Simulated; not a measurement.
# TaCuN2: a relaxation, part 3 of 3

The task: find the equilibrium cell of TaCuN2.

DFT PBEsol, scalar-relativistic, plane waves, PAW. The steps go on from the part before.

## (4) Full relaxation

Input file input.yaml:

```yaml
crystal:
  lattice:
    - [1.5611251509, 0.9013160261, 5.781545868]
    - [-1.5611251509, 0.9013160261, 5.781545868]
    - [0.0, -1.8026320523, 5.781545868]
  atoms:
    - { symbol: Ta, position: [0.5, 0.5, 0.5] }
    - { symbol: Cu, position: [0.0, 0.0, 0.0] }
    - { symbol: "N", position: [0.1056126283, 0.1056126283, 0.1056126283] }
    - { symbol: "N", position: [0.8943873717, 0.8943873717, 0.8943873717] }
basis:
  ecutwfc: 420
kpoints:
  mp_grid: { grid: [12, 12, 12] }
hamiltonian:
  xc: pbesol
scf:
  occupations: { method: gaussian, width: 0.02 }
output:
  forces: true
  stress: true
  eigenvalues: true
relax:
  adjacent_minimum: "off"
  f_tol: 0.005
  max_steps: 80
  cell: { stress_tol: 0.05 }
```

Launch:

```
$ dft run input.yaml --threads 2 --pin off --max-ram 5120MiB --backend cpu --events-out ev --progress --plain --runs-dir out
```

What it wrote:

```text
Warning: RAYON_NUM_THREADS=2 ignored (pool sized by the plan → 2); use --threads N
basis.fft_grid_basis auto: the FFT boxes are laid along the combinations [[1, 0, -1], [0, 1, -1], [0, 0, 1]] of the cell's own vectors, 3.122, 3.122 and 6.056 Å long. The dense box has 24×24×45 points. Along the cell's own vectors, as sized, it would have 45×45×45, 3.52 times as many. Of the 12 symmetry operations that the crystal satisfies within crystal.symmetry.tolerance (time reversal apart; of a slab, those that keep its plane) the dense box along the cell's own vectors carries 12, and the one as laid loses 8 of those. basis.fft_grid_basis: typed keeps the cell's own vectors: state it where this run's energies or levels are differenced outside the engine with another run's, or held beside a run that keeps those vectors.
[... 8 set-up lines as earlier in the session ...]
Crystal: 4 atoms, lattice volume = 48.810 Å³
Basis set: ecut = 420 eV, 955 PW (Γ), FFT grids on a1−a3, a2−a3, a3, exchange–correlation on 48×48×90 points (8 copies of the dense FFT grid, shifted against one another)
Bands: 26, of which v1, the nominal top of the filled ones, is band 21 counted from 1 (20 counted from 0)
[... 2 set-up lines as earlier in the session ...]
k-points: 189 of 1728
[... 13 set-up lines as earlier in the session ...]
SCF iter   1: F=—  HF=-17154.688808 eV  |F-HF|=—  |Δ(HF+E_count)|=         —  Δρ=1.54e-2  dr2=1.01e-1  ethr=1.77e-3  ⟨swp⟩=6.0  Hψ=20216  notcnv=0
preconditioner: auto → none  [insulator: Δε(μ)=0.243 eV  Ē_g=8.525 eV  σ=0.020 eV  W_gap=1.00  n_scr=16 (ndim 8)  ℏωp=27.1 eV  f_vac=0.001  D(μ)=0.00/eV (n_scr^D=0)  ε∞_Penn≈11.1]
SCF iter   2: F=—  HF=-17154.670616 eV  |F-HF|=—  |Δ(HF+E_count)|=   1.82e-2  Δρ=3.92e-3  dr2=9.03e-3  ethr=2.40e-4  ⟨swp⟩=2.1  Hψ=8606  notcnv=0  defer=189
SCF iter   3: F=—  HF=-17154.668782 eV  |F-HF|=—  |Δ(HF+E_count)|=   1.83e-3  Δρ=2.66e-3  dr2=2.13e-3  ethr=2.15e-5  ⟨swp⟩=2.0  Hψ=7524  notcnv=0  defer=189
SCF iter   4: F=—  HF=-17154.668366 eV  |F-HF|=—  |Δ(HF+E_count)|=   4.16e-4  Δρ=5.22e-4  dr2=7.36e-5  ethr=5.07e-6  ⟨swp⟩=2.0  Hψ=6979  notcnv=0  defer=189
SCF iter   5: F=—  HF=-17154.668369 eV  |F-HF|=—  |Δ(HF+E_count)|=   2.91e-6  Δρ=5.15e-5  dr2=7.18e-7  ethr=1.75e-7  ⟨swp⟩=2.6  Hψ=7520  notcnv=0  defer=189
SCF iter   6: F=-17154.668370 eV  HF=-17154.668370 eV  |F-HF|=2.78e-8  |Δ(HF+E_count)|=   2.11e-7  Δρ=9.04e-6  dr2=4.82e-8  ethr=2.38e-10  ⟨swp⟩=9.0  Hψ=22502  notcnv=0
SCF 1 converged in 6 iterations: F = -17154.668370 eV  dr2 = 4.82e-8
relax step   1: F+E_penalty+E_count = -17154.66836957 eV  Δ(F+E_penalty+E_count) = +0.000e0 eV  max|allowed force component| = 2.012e-2 eV/Å  Δτ_max = 0.0000 Å  P = -0.095 GPa  Ω = 48.810 Å³  (6 SCF iters, dr2 threshold 1.00e-7 eV, accepted)
Crystal: 4 atoms, lattice volume = 48.778 Å³
[... 2 set-up lines as earlier in the session ...]
iter 1 solved again at ethr=9.91e-8 eV; its pass at ethr=3.10e-3 eV (dr2=4.16e-5 eV) is discarded
SCF iter   1: F=—  HF=-17154.668477 eV  |F-HF|=—  |Δ(HF+E_count)|=         —  Δρ=3.00e-4  dr2=4.46e-5  ethr=9.91e-8  ⟨swp⟩=2.0  Hψ=25670  notcnv=0
preconditioner: auto → none  [insulator: Δε(μ)=0.371 eV  Ē_g=8.606 eV  σ=0.020 eV  W_gap=1.00  n_scr=16 (ndim 8)  ℏωp=27.1 eV  f_vac=0.000  D(μ)=0.00/eV (n_scr^D=0)  ε∞_Penn≈10.9]
SCF iter   2: F=—  HF=-17154.668470 eV  |F-HF|=—  |Δ(HF+E_count)|=   7.46e-6  Δρ=5.18e-5  dr2=2.24e-6  ethr=9.91e-8  ⟨swp⟩=2.0  Hψ=5685  notcnv=0
SCF iter   3: F=—  HF=-17154.668469 eV  |F-HF|=—  |Δ(HF+E_count)|=   5.64e-7  Δρ=6.14e-5  dr2=1.09e-6  ethr=5.34e-9  ⟨swp⟩=2.0  Hψ=8883  notcnv=0
iter 4 did not close the SCF: its close was put off for the readings that it lacked (scf_convergence_deferred on its scf_iter line)
SCF iter   4: F=-17154.668469 eV  HF=-17154.668469 eV  |F-HF|=4.47e-9  |Δ(HF+E_count)|=   2.12e-7  Δρ=9.15e-6  dr2=1.37e-8  ethr=2.59e-9  ⟨swp⟩=2.0  Hψ=6244  notcnv=0
iter 5 did not close the SCF: its close was put off for the readings that it lacked (scf_convergence_deferred on its scf_iter line)
SCF iter   5: F=-17154.668469 eV  HF=-17154.668469 eV  |F-HF|=2.91e-10  |Δ(HF+E_count)|=   1.42e-9  Δρ=2.34e-6  dr2=9.69e-10  ethr=3.26e-11  ⟨swp⟩=2.0  Hψ=6729  notcnv=0
SCF iter   6: F=-17154.668469 eV  HF=-17154.668469 eV  |F-HF|=1.09e-11  |Δ(HF+E_count)|=  1.75e-10  Δρ=2.72e-7  dr2=1.55e-11  ethr=2.31e-12  ⟨swp⟩=1.6  Hψ=14668  notcnv=0
SCF 2 converged in 6 iterations: F = -17154.668469 eV  dr2 = 1.55e-11
relax step   2: F+E_penalty+E_count = -17154.66846883 eV  Δ(F+E_penalty+E_count) = -9.926e-5 eV  max|allowed force component| = 4.155e-3 eV/Å  Δτ_max = 0.0009 Å  P = +0.000 GPa  Ω = 48.778 Å³  energy of the carried Pulay correction = +8.793e-5 eV  (6 SCF iters, dr2 threshold 4.31e-8 eV, accepted)
Crystal: 4 atoms, lattice volume = 48.784 Å³
iter 1 solved again at ethr=5.33e-9 eV; its pass at ethr=3.10e-3 eV (dr2=2.24e-6 eV) is discarded
SCF iter   1: F=—  HF=-17154.668465 eV  |F-HF|=—  |Δ(HF+E_count)|=         —  Δρ=6.05e-5  dr2=2.34e-6  ethr=5.33e-9  ⟨swp⟩=2.3  Hψ=25894  notcnv=0
preconditioner: auto → none  [insulator: Δε(μ)=0.375 eV  Ē_g=8.608 eV  σ=0.020 eV  W_gap=1.00  n_scr=16 (ndim 8)  ℏωp=27.1 eV  f_vac=0.000  D(μ)=0.00/eV (n_scr^D=0)  ε∞_Penn≈10.9]
SCF iter   2: F=—  HF=-17154.668463 eV  |F-HF|=—  |Δ(HF+E_count)|=   2.01e-6  Δρ=2.27e-5  dr2=2.11e-7  ethr=5.33e-9  ⟨swp⟩=2.0  Hψ=5528  notcnv=0
iter 3 did not close the SCF: its close was put off for the readings that it lacked (scf_convergence_deferred on its scf_iter line)
SCF iter   3: F=-17154.668463 eV  HF=-17154.668463 eV  |F-HF|=6.81e-9  |Δ(HF+E_count)|=   3.84e-8  Δρ=5.04e-6  dr2=1.05e-8  ethr=5.03e-10  ⟨swp⟩=2.1  Hψ=5750  notcnv=0
iter 4 did not close the SCF: its close was put off for the readings that it lacked (scf_convergence_deferred on its scf_iter line)
SCF iter   4: F=-17154.668463 eV  HF=-17154.668463 eV  |F-HF|=6.18e-11  |Δ(HF+E_count)|=   1.19e-9  Δρ=6.83e-7  dr2=1.30e-10  ethr=2.50e-11  ⟨swp⟩=2.0  Hψ=7510  notcnv=0
iter 5 did not close the SCF: its close was put off for the readings that it lacked (scf_convergence_deferred on its scf_iter line)
SCF iter   5: F=-17154.668463 eV  HF=-17154.668463 eV  |F-HF|=6.91e-11  |Δ(HF+E_count)|=  3.27e-11  Δρ=4.35e-7  dr2=5.10e-11  ethr=1.00e-12  ⟨swp⟩=2.0  Hψ=6717  notcnv=0
SCF iter   6: F=-17154.668463 eV  HF=-17154.668463 eV  |F-HF|=0.00e0  |Δ(HF+E_count)|=  1.82e-11  Δρ=6.88e-8  dr2=6.74e-13  ethr=1.00e-12  ⟨swp⟩=1.7  Hψ=11096  notcnv=0
SCF 3 converged in 6 iterations: F = -17154.668463 eV  dr2 = 6.74e-13
relax step   3: F+E_penalty+E_count = -17154.66846329 eV  Δ(F+E_penalty+E_count) = +5.542e-6 eV  max|allowed force component| = 4.022e-3 eV/Å  Δτ_max = 0.0002 Å  P = -0.009 GPa  Ω = 48.784 Å³  energy of the carried Pulay correction = +7.094e-5 eV  (6 SCF iters, dr2 threshold 4.91e-8 eV, accepted)
[... 1 set-up line as earlier in the session ...]
iter 1 solved again at ethr=1.06e-7 eV; its pass at ethr=3.10e-3 eV (dr2=4.44e-5 eV) is discarded
SCF iter   1: F=—  HF=-17154.668413 eV  |F-HF|=—  |Δ(HF+E_count)|=         —  Δρ=3.24e-6  dr2=2.19e-9  ethr=1.06e-7  ⟨swp⟩=3.3  Hψ=33138  notcnv=0
eigensolver tolerance schedule: the retry pair's looser diagonalisation over-reported the residual by 20302.27 of it (diagonalisation noise at 2.25 of the residual, at the tolerance the schedule requests for it); recorded, not acted on — ethr = c·dr2/N_el stays at c = 1.0e-1
SCF iter   2: F=—  HF=-17154.668409 eV  |F-HF|=—  |Δ(HF+E_count)|=   4.04e-6  Δρ=1.67e-6  dr2=8.10e-10  ethr=5.21e-12  ⟨swp⟩=3.6  Hψ=11431  notcnv=0
SCF iter   3: F=—  HF=-17154.668409 eV  |F-HF|=—  |Δ(HF+E_count)|=  6.55e-11  Δρ=9.90e-7  dr2=1.73e-10  ethr=1.93e-12  ⟨swp⟩=2.3  Hψ=6791  notcnv=0
SCF iter   4: F=—  HF=-17154.668409 eV  |F-HF|=—  |Δ(HF+E_count)|=  7.28e-11  Δρ=4.92e-7  dr2=6.21e-11  ethr=1.00e-12  ⟨swp⟩=2.2  Hψ=6550  notcnv=0
iter 5 did not close the SCF: its close was put off for the readings that it lacked (scf_convergence_deferred on its scf_iter line)
SCF iter   5: F=-17154.668409 eV  HF=-17154.668409 eV  |F-HF|=1.46e-11  |Δ(HF+E_count)|=  1.46e-11  Δρ=1.21e-7  dr2=6.60e-12  ethr=1.00e-12  ⟨swp⟩=1.4  Hψ=5000  notcnv=0
SCF iter   6: F=-17154.668409 eV  HF=-17154.668409 eV  |F-HF|=3.64e-12  |Δ(HF+E_count)|=  3.64e-12  Δρ=4.86e-8  dr2=1.03e-12  ethr=1.00e-12  ⟨swp⟩=2.9  Hψ=14477  notcnv=0
SCF 4 converged in 6 iterations: F = -17154.668409 eV  dr2 = 1.03e-12
relax step   4: F+E_penalty+E_count = -17154.66840885 eV  Δ(F+E_penalty+E_count) = +5.443e-5 eV  max|allowed force component| = 4.023e-3 eV/Å  Δτ_max = 0.0000 Å  P = -0.011 GPa  Ω = 48.784 Å³  stress off target by 6.46e-2 GPa  SCF on the basis re-selected at this cell (its energy is not comparable with the rows above)  (6 SCF iters)
basis re-selected at this cell: Δ(F+E_penalty+E_count) = +5.443e-5 eV, ΔP = -0.002 GPa vs the last step (what re-selecting the basis moved, of the pressure what is left beyond the Pulay correction that the steps carried, after the strain that the cell walked since its last selection, with what the two solves' SCF thresholds leave and, on support functions, any second-order correction that the steps lacked; it is no measure of the basis error at this ecutwfc). This SCF's stress stands 6.46e-2 GPa from its target on what of the cell is left free (relax.cell.stress_tol is 5.00e-2 GPa) and its largest allowed force component is 4.02e-3 eV/Å (relax.f_tol is 5.00e-3 eV/Å): not within both, so this SCF does not close the relaxation
Crystal: 4 atoms, lattice volume = 48.782 Å³
iter 1 solved again at ethr=2.15e-9 eV; its pass at ethr=3.10e-3 eV (dr2=9.02e-7 eV) is discarded
SCF iter   1: F=—  HF=-17154.668417 eV  |F-HF|=—  |Δ(HF+E_count)|=         —  Δρ=5.03e-5  dr2=8.99e-7  ethr=2.15e-9  ⟨swp⟩=2.1  Hψ=25700  notcnv=0
preconditioner: auto → none  [insulator: Δε(μ)=0.374 eV  Ē_g=8.608 eV  σ=0.020 eV  W_gap=1.00  n_scr=16 (ndim 8)  ℏωp=27.1 eV  f_vac=0.000  D(μ)=0.00/eV (n_scr^D=0)  ε∞_Penn≈10.9]
SCF iter   2: F=—  HF=-17154.668415 eV  |F-HF|=—  |Δ(HF+E_count)|=   1.78e-6  Δρ=9.51e-6  dr2=3.79e-8  ethr=2.14e-9  ⟨swp⟩=2.0  Hψ=6925  notcnv=0
SCF iter   3: F=—  HF=-17154.668415 eV  |F-HF|=—  |Δ(HF+E_count)|=   1.00e-8  Δρ=8.30e-6  dr2=1.90e-8  ethr=9.02e-11  ⟨swp⟩=2.0  Hψ=8653  notcnv=0
iter 4 did not close the SCF: its close was put off for the readings that it lacked (scf_convergence_deferred on its scf_iter line)
SCF iter   4: F=-17154.668415 eV  HF=-17154.668415 eV  |F-HF|=1.82e-11  |Δ(HF+E_count)|=   3.40e-9  Δρ=1.40e-6  dr2=3.85e-10  ethr=4.51e-11  ⟨swp⟩=2.0  Hψ=6614  notcnv=0
iter 5 did not close the SCF: its close was put off for the readings that it lacked (scf_convergence_deferred on its scf_iter line)
SCF iter   5: F=-17154.668415 eV  HF=-17154.668415 eV  |F-HF|=1.09e-11  |Δ(HF+E_count)|=  1.31e-10  Δρ=2.86e-7  dr2=1.83e-11  ethr=1.00e-12  ⟨swp⟩=2.0  Hψ=6969  notcnv=0
SCF iter   6: F=-17154.668415 eV  HF=-17154.668415 eV  |F-HF|=3.64e-12  |Δ(HF+E_count)|=  1.09e-11  Δρ=2.78e-8  dr2=3.56e-13  ethr=1.00e-12  ⟨swp⟩=1.2  Hψ=10624  notcnv=0
SCF 5 converged in 6 iterations: F = -17154.668415 eV  dr2 = 3.56e-13
relax step   5: F+E_penalty+E_count = -17154.66841481 eV  Δ(F+E_penalty+E_count) = -5.958e-6 eV  max|allowed force component| = 6.184e-4 eV/Å  Δτ_max = 0.0000 Å  P = +0.000 GPa  Ω = 48.782 Å³  energy of the carried Pulay correction = +4.089e-6 eV  (6 SCF iters, dr2 threshold 1.04e-8 eV, accepted)
iter 1 solved again at ethr=1.04e-7 eV; its pass at ethr=3.10e-3 eV (dr2=4.38e-5 eV) is discarded
SCF iter   1: F=—  HF=-17154.668409 eV  |F-HF|=—  |Δ(HF+E_count)|=         —  Δρ=1.89e-6  dr2=1.18e-9  ethr=1.04e-7  ⟨swp⟩=3.3  Hψ=33155  notcnv=0
eigensolver tolerance schedule: the retry pair's looser diagonalisation over-reported the residual by 37242.48 of it (diagonalisation noise at an unbounded share of the residual, at the tolerance the schedule requests for it); recorded, not acted on — ethr = c·dr2/N_el stays at c = 1.0e-1
SCF iter   2: F=—  HF=-17154.668405 eV  |F-HF|=—  |Δ(HF+E_count)|=   4.33e-6  Δρ=1.27e-6  dr2=7.23e-10  ethr=2.80e-12  ⟨swp⟩=3.7  Hψ=11703  notcnv=0
SCF iter   3: F=—  HF=-17154.668405 eV  |F-HF|=—  |Δ(HF+E_count)|=  1.49e-10  Δρ=6.99e-7  dr2=1.89e-10  ethr=1.72e-12  ⟨swp⟩=2.1  Hψ=7150  notcnv=0
SCF iter   4: F=—  HF=-17154.668405 eV  |F-HF|=—  |Δ(HF+E_count)|=  2.91e-11  Δρ=3.95e-7  dr2=5.97e-11  ethr=1.00e-12  ⟨swp⟩=1.0  Hψ=4914  notcnv=0
iter 5 did not close the SCF: its close was put off for the readings that it lacked (scf_convergence_deferred on its scf_iter line)
SCF iter   5: F=-17154.668405 eV  HF=-17154.668405 eV  |F-HF|=3.64e-12  |Δ(HF+E_count)|=  1.46e-11  Δρ=7.45e-8  dr2=1.80e-12  ethr=1.00e-12  ⟨swp⟩=1.0  Hψ=4914  notcnv=0
iter 6 did not close the SCF: its close was put off for the readings that it lacked (scf_convergence_deferred on its scf_iter line)
SCF iter   6: F=-17154.668405 eV  HF=-17154.668405 eV  |F-HF|=3.64e-12  |Δ(HF+E_count)|=  3.64e-12  Δρ=1.96e-8  dr2=1.60e-13  ethr=1.00e-12  ⟨swp⟩=1.0  Hψ=4914  notcnv=0
iter 7 did not close the SCF: its close was put off for the readings that it lacked (scf_convergence_deferred on its scf_iter line)
SCF iter   7: F=-17154.668405 eV  HF=-17154.668405 eV  |F-HF|=0.00e0  |Δ(HF+E_count)|=  3.64e-12  Δρ=1.53e-8  dr2=8.68e-14  ethr=1.00e-12  ⟨swp⟩=1.0  Hψ=4914  notcnv=0
iter 8 did not close the SCF: its close was put off for the readings that it lacked (scf_convergence_deferred on its scf_iter line)
SCF iter   8: F=-17154.668405 eV  HF=-17154.668405 eV  |F-HF|=0.00e0  |Δ(HF+E_count)|=  7.28e-12  Δρ=6.79e-9  dr2=1.78e-14  ethr=1.00e-12  ⟨swp⟩=1.0  Hψ=4914  notcnv=0
SCF iter   9: F=-17154.668405 eV  HF=-17154.668405 eV  |F-HF|=0.00e0  |Δ(HF+E_count)|=    0.00e0  Δρ=2.11e-9  dr2=1.74e-15  ethr=1.00e-12  ⟨swp⟩=1.1  Hψ=10611  notcnv=0
SCF 6 converged in 9 iterations: F = -17154.668405 eV  dr2 = 1.74e-15
relax step   6: F+E_penalty+E_count = -17154.66840481 eV  Δ(F+E_penalty+E_count) = +1.000e-5 eV  max|allowed force component| = 6.247e-4 eV/Å  Δτ_max = 0.0000 Å  P = -0.000 GPa  Ω = 48.782 Å³  stress off target by 2.37e-3 GPa  SCF on the basis re-selected at this cell (its energy is not comparable with the rows above)  (9 SCF iters)
basis re-selected at this cell: Δ(F+E_penalty+E_count) = +1.000e-5 eV, ΔP = -0.000 GPa vs the last step (what re-selecting the basis moved, of the pressure what is left beyond the Pulay correction that the steps carried, after the strain that the cell walked since its last selection, with what the two solves' SCF thresholds leave and, on support functions, any second-order correction that the steps lacked; it is no measure of the basis error at this ecutwfc). This SCF's stress stands 2.37e-3 GPa from its target on what of the cell is left free (relax.cell.stress_tol is 5.00e-2 GPa) and its largest allowed force component is 6.25e-4 eV/Å (relax.f_tol is 5.00e-3 eV/Å): within both
SCF converged after 9 iterations
Free energy (F): -17154.668405 eV
Harris-Foulkes:  -17154.668405 eV  (|F-HF|=0.00e0)
Internal energy: -17154.668405 eV  (E = F + TS)
E sigma→0 (E₀):  -17154.668405 eV
Fermi energy:    13.329581 eV
--- Per-component energies (eV) ---
  E_band       = -566.133487
  E_kinetic    = 925.434972
  E_local      = -6043.887027  (includes V_loc(G=0)·N_el)
  E_nonlocal   = 502.804378
  E_hartree    = 2562.562001
  E_xc         = -423.607663
  E_vxc        = -469.250107  (∫ρ·V_xc dr)
  E_paw        = -10145.737527  (= ΣΔE_a)
  E_vpaw       = -606.360285  (= ΣTr[D̂ρ^β])
  E_aug_tail   = 0.000581  (compensation charges beyond the density's cutoff)
  E_ewald      = -4532.714166
  E_core_change = 0.476046  (= ΣΔE_core)
  E_smearing   = -0.000000  (= −TS)
  E_closure    = 0.000000  (closes the sum)
  Σ components = -17154.668405   (vs F -17154.668405, Δ=0.00e0)
--- Forces (eV/Å), atoms counted from 1 ---
  atom   1  Ta    -0.00000000    -0.00000000     0.00000000
  atom   2  Cu     0.00000000     0.00000000     0.00000000
  atom   3  N      0.00000000     0.00000000    -0.00062472
  atom   4  N     -0.00000000    -0.00000000     0.00062472
  max |Σ_I F_I| component: 1.62e-17 eV/Å
--- Stress (GPa, compression-positive) ---
        0.001139       0.000000       0.000000
        0.000000       0.001139       0.000000
        0.000000       0.000000      -0.002366
  P = ⅓ Tr σ = -0.0000 GPa (-0.000 kbar)
--- Band table (eV; the first three rows and the last of 189) ---
  k-point 0: bands = ["-98.5422", "-56.3229", "-55.9557", "-55.9557", "-55.5927", "-22.2024", "-21.8741", "-21.8741", "-3.2484", "-0.4267", "5.2592", "7.6021", "7.6021", "9.5209", "10.5691", "11.1190", "11.1190", "11.2842", "11.2842", "12.0750", "12.0750", "14.3742", "14.3742", "14.6344", "17.5221", "20.5457"]
  k-point 1: bands = ["-98.5422", "-56.3228", "-55.9561", "-55.9558", "-55.5902", "-22.1942", "-21.9211", "-21.8841", "-3.1109", "-0.5030", "5.3926", "7.4760", "7.6977", "9.5280", "10.6935", "11.0791", "11.1359", "11.2553", "11.3583", "11.6331", "11.8385", "14.5142", "14.7130", "14.7268", "17.6639", "20.0054"]
  k-point 2: bands = ["-98.5422", "-56.3227", "-55.9573", "-55.9561", "-55.5834", "-22.1718", "-22.0470", "-21.9110", "-2.7311", "-0.7042", "5.7708", "7.2663", "7.9492", "9.3857", "10.4954", "10.9013", "10.9210", "11.2140", "11.2541", "11.6520", "11.7250", "14.5864", "14.9878", "15.4200", "17.9151", "19.5295"]
  k-point 188: bands = ["-98.5422", "-56.3229", "-55.9557", "-55.9557", "-55.5926", "-22.2029", "-21.8741", "-21.8741", "-3.0449", "-0.8959", "6.6353", "7.7504", "7.7504", "8.4806", "9.6013", "10.3426", "10.3426", "11.1305", "11.1305", "13.1427", "13.1427", "14.3060", "14.3060", "16.0730", "17.8481", "19.8985"]
--- Relaxed structure (4 steps of the walk, 4 accepted, 2 SCFs on fresh bases) ---
  F+E_penalty+E_count = -17154.66840481 eV   max|allowed force component| = 6.247e-4 eV/Å   (the final SCF, on the basis selected at the relaxed cell)
  cell:  # Å, volume = 48.7821 Å³
    - [1.5607723490747374, 0.9011123358653592, 5.780842921595542]
    - [-1.5607723490747374, 0.9011123358653592, 5.780842921595542]
    - [-9.053111752936043e-34, -1.8022246717807129, 5.780842921587749]
  atoms:
    - { symbol: Ta, position: [0.4999999999999999, 0.4999999999999999, 0.4999999999999999] }
    - { symbol: Cu, position: [-1.8242288217008242e-32, -1.8222208778788017e-32, 3.6470048942182845e-32] }
    - { symbol: N, position: [0.10556808329418987, 0.10556808329418987, 0.10556808329418986] }
    - { symbol: N, position: [0.8944319167058101, 0.8944319167058101, 0.89443191670581] }
```

Run time: 40 s. Hardware: 2 threads of Arm Neoverse V1, shared host; peak memory 0.5 GiB.

The steps of the relaxation:

| step | E - E(step 1) (eV/cell) | largest force component (eV/Å) | pressure (GPa) | volume (Å³) |
| --- | --- | --- | --- | --- |
| 1 | 0.0000 | 0.0201 | -0.10 | 48.81 |
| 2 | -0.0001 | 0.0042 | 0.00 | 48.78 |
| 3 | -0.0001 | 0.0040 | -0.01 | 48.78 |
| 4 | 0.0000 | 0.0040 | -0.01 | 48.78 |
| 5 | 0.0000 | 0.0006 | 0.00 | 48.78 |
| 6 | 0.0000 | 0.0006 | 0.00 | 48.78 |

Step 1 is the start. Steps 4, 6 each repeat the geometry before them on a plane-wave basis chosen anew, so the energy can jump there without any move.

Lengths and angles in the start's conventional setting:

|  | before | after | change |
| --- | --- | --- | --- |
| a (Å) | 3.122 | 3.122 | 0.0 % |
| b (Å) | 3.122 | 3.122 | 0.0 % |
| c (Å) | 17.345 | 17.343 | 0.0 % |
| volume (Å³/atom) | 12.20 | 12.20 | -0.1 % |
| shortest distance (Å) | 1.832 | 1.831 | -0.1 % |
| space group (0.01 Å) | R-3m | R-3m | same |

The run keeps the 12 symmetry operations of the start, so it could not have lowered the symmetry.

## (5) Results

This closing draws on all 3 parts. Changes of volume or cell count from the first structure of part 1.

```
                                                               quantity                                                                        value
                                            relaxed cell (conventional)  a = 3.122 Å, b = 3.122 Å, c = 17.343 Å, α = 90.00°, β = 90.00°, γ = 120.00°
                                                   space group (0.01 Å)                                                               R-3m (No. 166)
                                                                 volume                                                                12.20 Å³/atom
formation energy (elements from runs with the same settings, not shown)                                                                -0.61 eV/atom
                                                        gap on the mesh                                                                      0.37 eV
```

In words: The relaxed volume is 1.5 % smaller than at the start. The start is a reported cell, which holds thermal expansion that this zero-temperature run lacks. These runs have no spin-orbit coupling; with Ta it would split and shift bands.

The gaps are Kohn-Sham values of a semilocal functional, not quasiparticle or optical gaps. Such gaps usually fall short of the measured ones.
